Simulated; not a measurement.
# C₂H₅BClN: single points with varied inputs, part 2 of 2

Gaussian basis; the settings change from run to run. The steps go on from the part before.

## 7. B97M-V/cc-pVTZ-DK

Options: a point charge of 2.00 e beside it.

Contents of in.yaml:

```yaml
crystal:
  periodic: [false, false, false]
  atoms:
    - {symbol: C, position_ang: [-0.998072, -0.617410, 0.120919]}
    - {symbol: C, position_ang: [0.385115, -0.047461, 0.213687]}
    - {symbol: N, position_ang: [1.287964, -0.454803, 1.021761]}
    - {symbol: B, position_ang: [0.849564, 1.137888, -0.706466]}
    - {symbol: Cl, position_ang: [-0.247604, 1.835994, -1.869391]}
    - {symbol: H, position_ang: [-1.745907, 0.157691, 0.310824]}
    - {symbol: H, position_ang: [-1.193517, -0.988383, -0.889164]}
    - {symbol: H, position_ang: [-1.142148, -1.432635, 0.833220]}
    - {symbol: H, position_ang: [0.939931, -1.226139, 1.601229]}
    - {symbol: H, position_ang: [1.947775, 1.584059, -0.633719]}
basis:
  gaussian: {orbitals: cc-pVTZ-DK, point_charges: [{charge: 2.00, position_ang: [6.943, 0.142, 0.025]}]}
hamiltonian: {xc: {name: B97M-V}}
output: {forces: true}
```

Started as:

```sh
dft run in.yaml --threads 4 --pin off --events-out ev --progress --plain --max-ram 10444MiB
```

Standard output (excerpt; [...] marks lines left out):

```text
Functional definition: B97M-V
  name "B97M-V"
  cite "Mardirossian & Head-Gordon, J. Chem. Phys. 142, 074111 (2015) doi:10.1063/1.4907719"
  cite "Becke, J. Chem. Phys. 107, 8554 (1997) doi:10.1063/1.475007"
  cite "Vydrov & Van Voorhis, J. Chem. Phys. 133, 244103 (2010) doi:10.1063/1.3521275"
  # Of w^i u^j: cxij and so on, Table III.
[...]
  gx(w, u) = cx00 + cx01*u + cx02*u^2 + (cx10 + cx11*u)*w
  gss(w, u) = css00 + css02*u^2 + css10*w + (css32*w^3 + css42*w^4)*u^2
  gos(w, u) = cos00 + cos01*u + cos03*u^3 + cos10*w + cos32*w^3*u^2
[...]
      + integral(e_c_pw_mod_opposite_spin*gos(b97_w_opposite, b97_u_opposite)) + vv10(b, c)
1299 factors; their error is unknown
[...]
mean field -16884.30314144 eV, -620.4866958561 hartree, gradient 4.0e-5 eV, S^2 0.000000; 0 other end points of the search recorded, 0 dependent functions left out
[...]
Relativity: scalar
Atom 0 at    -0.998072    -0.617410     0.120919 Å, force     0.035809     0.030369     0.037326 eV/Å
Atom 1 at     0.385115    -0.047461     0.213687 Å, force    -0.269024     0.044887    -0.176910 eV/Å
Atom 2 at     1.287964    -0.454803     1.021761 Å, force     0.460527    -0.255044     0.199822 eV/Å
Atom 3 at     0.849564     1.137888    -0.706466 Å, force    -0.604003     0.012125    -0.192041 eV/Å
Atom 4 at    -0.247604     1.835994    -1.869391 Å, force     0.289582    -0.101102     0.207410 eV/Å
Atom 5 at    -1.745907     0.157691     0.310824 Å, force     0.141702    -0.171529    -0.066455 eV/Å
Atom 6 at    -1.193517    -0.988383    -0.889164 Å, force     0.015271     0.101828     0.201404 eV/Å
Atom 7 at    -1.142148    -1.432635     0.833220 Å, force     0.027260     0.185227    -0.154466 eV/Å
Atom 8 at     0.939931    -1.226139     1.601229 Å, force    -0.063138     0.152208    -0.095628 eV/Å
Atom 9 at     1.947775     1.584059    -0.633719 Å, force     0.158252    -0.016847     0.004890 eV/Å
Dipole moment:    -0.754345    -0.228082    -0.021116 e Å
```

Wall time 4.8 s (4 threads, shared host).

Largest force 0.634 eV/Å, dipole 3.79 D.

## 8. revPBE0/pcseg-2

Set apart from the defaults: charge -1, multiplicity 2, atoms shaken by 0.15 Å, relativity set to scalar.

Contents of in.yaml:

```yaml
crystal:
  periodic: [false, false, false]
  atoms:
    - {symbol: C, position_ang: [-1.121189, -0.884200, 0.054910]}
    - {symbol: C, position_ang: [0.342999, 0.273923, 0.267481]}
    - {symbol: N, position_ang: [1.281105, -0.475146, 1.294193]}
    - {symbol: B, position_ang: [0.768557, 1.118216, -0.837665]}
    - {symbol: Cl, position_ang: [-0.435112, 1.937421, -1.953204]}
    - {symbol: H, position_ang: [-1.864371, 0.144226, 0.245150]}
    - {symbol: H, position_ang: [-1.398928, -0.888207, -0.970971]}
    - {symbol: H, position_ang: [-1.092356, -1.555085, 1.018037]}
    - {symbol: H, position_ang: [1.138713, -1.391322, 1.376828]}
    - {symbol: H, position_ang: [2.034164, 1.657521, -0.558923]}
basis:
  gaussian: {orbitals: pcseg-2}
total_charge: -1
magnetization: {spin_polarized: true, initial_magnetization: 1}
hamiltonian: {xc: {name: revPBE0}, pseudopotentials: {relativity: scalar}}
output: {forces: true}
```

Launched as before.

Standard output (excerpt; [...] marks lines left out):

```text
Functional definition: revPBE0
  name "revPBE0"
  cite "Zhang & Yang, Phys. Rev. Lett. 80, 890 (1998) doi:10.1103/PhysRevLett.80.890"
  cite "Adamo & Barone, J. Chem. Phys. 110, 6158 (1999) doi:10.1063/1.478522"
  cite "Perdew, Burke & Ernzerhof, Phys. Rev. Lett. 77, 3865 (1996) doi:10.1103/PhysRevLett.77.3865"
[...]
1183 factors; their error is unknown
[...]
mean field -16875.56249797 eV, -620.1654831333 hartree, gradient 2.5e-5 eV, S^2 0.774924; 0 other end points of the search recorded, 0 dependent functions left out
[...]
reference -16875.56254483 eV, -620.1654848553 hartree; 24, 23 occupied and 200, 201 virtual orbitals, 1183 factors
Total energy: -16875.56254483 eV, -620.1654848553 hartree
Relativity: scalar
Atom 0 at    -1.121189    -0.884200     0.054910 Å, force     0.470237     6.790761     3.577395 eV/Å
Atom 1 at     0.342999     0.273923     0.267481 Å, force     0.531919    -7.738616     2.772704 eV/Å
Atom 2 at     1.281105    -0.475146     1.294193 Å, force    -0.605780     8.635452    -3.384644 eV/Å
Atom 3 at     0.768557     1.118216    -0.837665 Å, force     2.473084     2.048216     1.677453 eV/Å
Atom 4 at    -0.435112     1.937421    -1.953204 Å, force     0.363546    -0.219910    -0.138633 eV/Å
Atom 5 at    -1.864371     0.144226     0.245150 Å, force     1.280655    -3.061549     0.386306 eV/Å
Atom 6 at    -1.398928    -0.888207    -0.970971 Å, force     0.189022    -1.850937    -0.899933 eV/Å
Atom 7 at    -1.092356    -1.555085     1.018037 Å, force    -0.478572     0.861564    -2.741808 eV/Å
Atom 8 at     1.138713    -1.391322     1.376828 Å, force    -1.869799    -4.739107    -0.044835 eV/Å
Atom 9 at     2.034164     1.657521    -0.558923 Å, force    -2.354314    -0.725873    -1.204004 eV/Å
Dipole moment:    -0.629203    -0.191065    -0.440524 e Å
```

It took 4.1 s on 4 threads, shared host; peak memory 0.68 GiB.

Largest force 9.295 eV/Å, ⟨S²⟩ 0.775.

## 9. PBEsol/aug-cc-pVDZ

This run has atoms shaken by 0.08 Å, a grid of angular degree 47.

Contents of in.yaml:

```yaml
crystal:
  periodic: [false, false, false]
  atoms:
    - {symbol: C, position_ang: [-0.881382, -0.625833, 0.059427]}
    - {symbol: C, position_ang: [0.380805, -0.094133, 0.218538]}
    - {symbol: N, position_ang: [1.163376, -0.406050, 1.120980]}
    - {symbol: B, position_ang: [0.782508, 1.273986, -0.707264]}
    - {symbol: Cl, position_ang: [-0.299985, 1.859268, -2.093994]}
    - {symbol: H, position_ang: [-1.866906, 0.296802, 0.268007]}
    - {symbol: H, position_ang: [-1.142377, -0.967309, -0.965274]}
    - {symbol: H, position_ang: [-1.276655, -1.457844, 0.943275]}
    - {symbol: H, position_ang: [1.032629, -1.142679, 1.548563]}
    - {symbol: H, position_ang: [1.858669, 1.608207, -0.829357]}
basis:
  gaussian: {orbitals: aug-cc-pVDZ, final_grid: {core_spheres: 20, valence_spheres: 16, degree: 47}}
hamiltonian: {xc: {name: PBEsol}}
output: {forces: true}
```

Same command.

Standard output (excerpt; [...] marks lines left out):

```text
Functional definition: PBEsol
  name "PBEsol"
  cite "Perdew et al., Phys. Rev. Lett. 100, 136406 (2008) doi:10.1103/PhysRevLett.100.136406"
  cite "Perdew, Burke & Ernzerhof, Phys. Rev. Lett. 77, 3865 (1996) doi:10.1103/PhysRevLett.77.3865"
  parent pbesol
[...]
1536 factors; their error is unknown
[...]
mean field -16794.48968999 eV, -617.1861123933 hartree, gradient 2.5e-5 eV, S^2 0.000000; 0 other end points of the search recorded, 0 dependent functions left out
[...]
reference -16794.48977582 eV, -617.1861155475 hartree; 23, 23 occupied and 141, 141 virtual orbitals, 1536 factors
Total energy: -16794.48977582 eV, -617.1861155475 hartree
Atom 0 at    -0.881382    -0.625833     0.059427 Å, force    -8.162385    -1.501694     1.775047 eV/Å
Atom 1 at     0.380805    -0.094133     0.218538 Å, force     0.399954     4.636558    -1.997039 eV/Å
Atom 2 at     1.163376    -0.406050     1.120980 Å, force     5.891155     9.485734    -3.849605 eV/Å
Atom 3 at     0.782508     1.273986    -0.707264 Å, force    -2.481031    -2.305544    -0.932928 eV/Å
Atom 4 at    -0.299985     1.859268    -2.093994 Å, force     0.682238    -0.460693     1.469905 eV/Å
Atom 5 at    -1.866906     0.296802     0.268007 Å, force     2.910240    -2.220489    -0.701952 eV/Å
Atom 6 at    -1.142377    -0.967309    -0.965274 Å, force    -0.056578    -0.121970     0.090485 eV/Å
Atom 7 at    -1.276655    -1.457844     0.943275 Å, force     1.350182     1.784164    -2.369737 eV/Å
Atom 8 at     1.032629    -1.142679     1.548563 Å, force    -2.477699   -10.297713     6.267585 eV/Å
Atom 9 at     1.858669     1.608207    -0.829357 Å, force     1.943923     1.001645     0.248237 eV/Å
Dipole moment:    -0.313445    -0.251136     0.075183 e Å
```

It took 2.7 s on 4 threads, shared host.

Largest force 12.307 eV/Å, dipole 1.96 D.

## 10. r2SCANh/ANO-RCC-VTZP

Set apart from the defaults: atoms shaken by 0.15 Å, D3(BJ) dispersion, high accuracy.

Contents of in.yaml:

```yaml
crystal:
  periodic: [false, false, false]
  atoms:
    - {symbol: C, position_ang: [-1.097215, -0.844183, 0.222485]}
    - {symbol: C, position_ang: [0.678525, -0.073021, 0.215473]}
    - {symbol: N, position_ang: [1.079333, -0.387676, 1.020243]}
    - {symbol: B, position_ang: [0.777239, 1.007115, -0.836821]}
    - {symbol: Cl, position_ang: [-0.226763, 2.089998, -1.846701]}
    - {symbol: H, position_ang: [-1.595606, 0.437419, 0.153234]}
    - {symbol: H, position_ang: [-1.001342, -1.313752, -0.920976]}
    - {symbol: H, position_ang: [-1.155359, -1.601702, 1.021520]}
    - {symbol: H, position_ang: [0.885412, -1.196098, 1.697063]}
    - {symbol: H, position_ang: [1.667642, 1.670823, -0.660212]}
basis:
  gaussian: {orbitals: ANO-RCC-VTZP}
hamiltonian: {xc: {name: r2SCANh}, dispersion: d3bj}
accuracy: high
output: {forces: true}
```

Launched as before.

Standard output (excerpt; [...] marks lines left out):

```text
Warning: the engine holds no damping parameters fitted to this dispersion correction and functional, so the run takes those fitted to r2scanh beside the three-body term, which d3bj leaves out (hamiltonian.dispersion, under Limitations)
Functional definition: r2SCANh
  name "r2SCANh"
  cite "Bursch, Neugebauer, Ehlert & Grimme, J. Chem. Phys. 156, 134105 (2022) doi:10.1063/5.0086040"
  cite "Furness, Kaplan, Ning, Perdew & Sun, J. Phys. Chem. Lett. 11, 8208 (2020) doi:10.1021/acs.jpclett.0c02405"
  cite "Furness, Kaplan, Ning, Perdew & Sun, J. Phys. Chem. Lett. 11, 9248 (2020) doi:10.1021/acs.jpclett.0c03077"
  parent r2scan
[...]
4282 factors; integrals over basis functions are off by at most 3.6e-9 eV
[...]
mean field -16873.20330017 eV, -620.0787842132 hartree, gradient 5.8e-8 eV, S^2 0.000000; 3 other end points of the search recorded, 0 dependent functions left out
[...]
reference -16873.20330207 eV, -620.0787842833 hartree; 23, 23 occupied and 201, 201 virtual orbitals, 4282 factors
Total energy: -16873.27040503 eV, -620.0812502712 hartree
Relativity: scalar
Atom 0 at    -1.097215    -0.844183     0.222485 Å, force     0.485617     3.635066    -5.507024 eV/Å
Atom 1 at     0.678525    -0.073021     0.215473 Å, force   -28.390215    14.200229   -44.154267 eV/Å
Atom 2 at     1.079333    -0.387676     1.020243 Å, force    27.038954   -19.165524    47.683951 eV/Å
Atom 3 at     0.777239     1.007115    -0.836821 Å, force    -0.250695     2.951856    -0.904572 eV/Å
Atom 4 at    -0.226763     2.089998    -1.846701 Å, force    -0.332549    -1.609412     0.337553 eV/Å
Atom 5 at    -1.595606     0.437419     0.153234 Å, force     0.558373    -4.746593     0.622574 eV/Å
Atom 6 at    -1.001342    -1.313752    -0.920976 Å, force    -1.172837     1.094613     3.051416 eV/Å
Atom 7 at    -1.155359    -1.601702     1.021520 Å, force    -0.385059     0.898424    -0.180665 eV/Å
Atom 8 at     0.885412    -1.196098     1.697063 Å, force     0.275242     2.166071    -1.097483 eV/Å
Atom 9 at     1.667642     1.670823    -0.660212 Å, force     2.173170     0.575271     0.148516 eV/Å
Dipole moment:     0.351460    -0.189075     0.183435 e Å
```

Wall time 2.1 min (4 threads, shared host); peak memory 1.9 GiB.

Largest force 58.070 eV/Å, dipole 2.11 D.

## 11. All runs side by side

```
               level  charge  multiplicity               geometry  functions  energy (eV)     time
    B97M-V/def2-TZVP       0             1                relaxed        191   -16843.680    3.5 s
    r2SCAN0/def2-SVP       0             1                relaxed         99   -16833.767    0.6 s
      B3LYP/def2-SVP       1             2                 shaken         99   -16826.762    3.3 s
        wB97X/STO-3G       0             1                relaxed         34   -16653.997    3.1 s
    PBE0/aug-cc-pVTZ       0             1                 shaken        349   -16832.251    3.5 s
   B97M-V/cc-pVTZ-DK       0             1  relaxed, point charge        224   -16884.303    4.8 s
     revPBE0/pcseg-2      -1             2                 shaken        224   -16875.563    4.1 s
  PBEsol/aug-cc-pVDZ       0             1                 shaken        164   -16794.490    2.7 s
r2SCANh/ANO-RCC-VTZP       0             1                 shaken        224   -16873.270  2.1 min
```

## 12. Results

What follows sums up all 2 parts.

```
                                         quantity                          value
                                             runs                              9
                                         quickest        r2SCAN0/def2-SVP, 0.6 s
                                          slowest  r2SCANh/ANO-RCC-VTZP, 2.1 min
spread of total energies, same state and geometry                       189.7 eV
```

In words: r2SCANh/ANO-RCC-VTZP took 212 times as long as r2SCAN0/def2-SVP. The jobs differ in tasks and options as well as level. The totals spread over 190 eV; they can't be compared across methods or bases. At the PBE0-D4/def2-TZVP geometry and in the same state, runs without warnings or point charges leave forces up to 0.17 eV/Å (B97M-V/def2-TZVP), against 58.1 eV/Å where the atoms were moved.
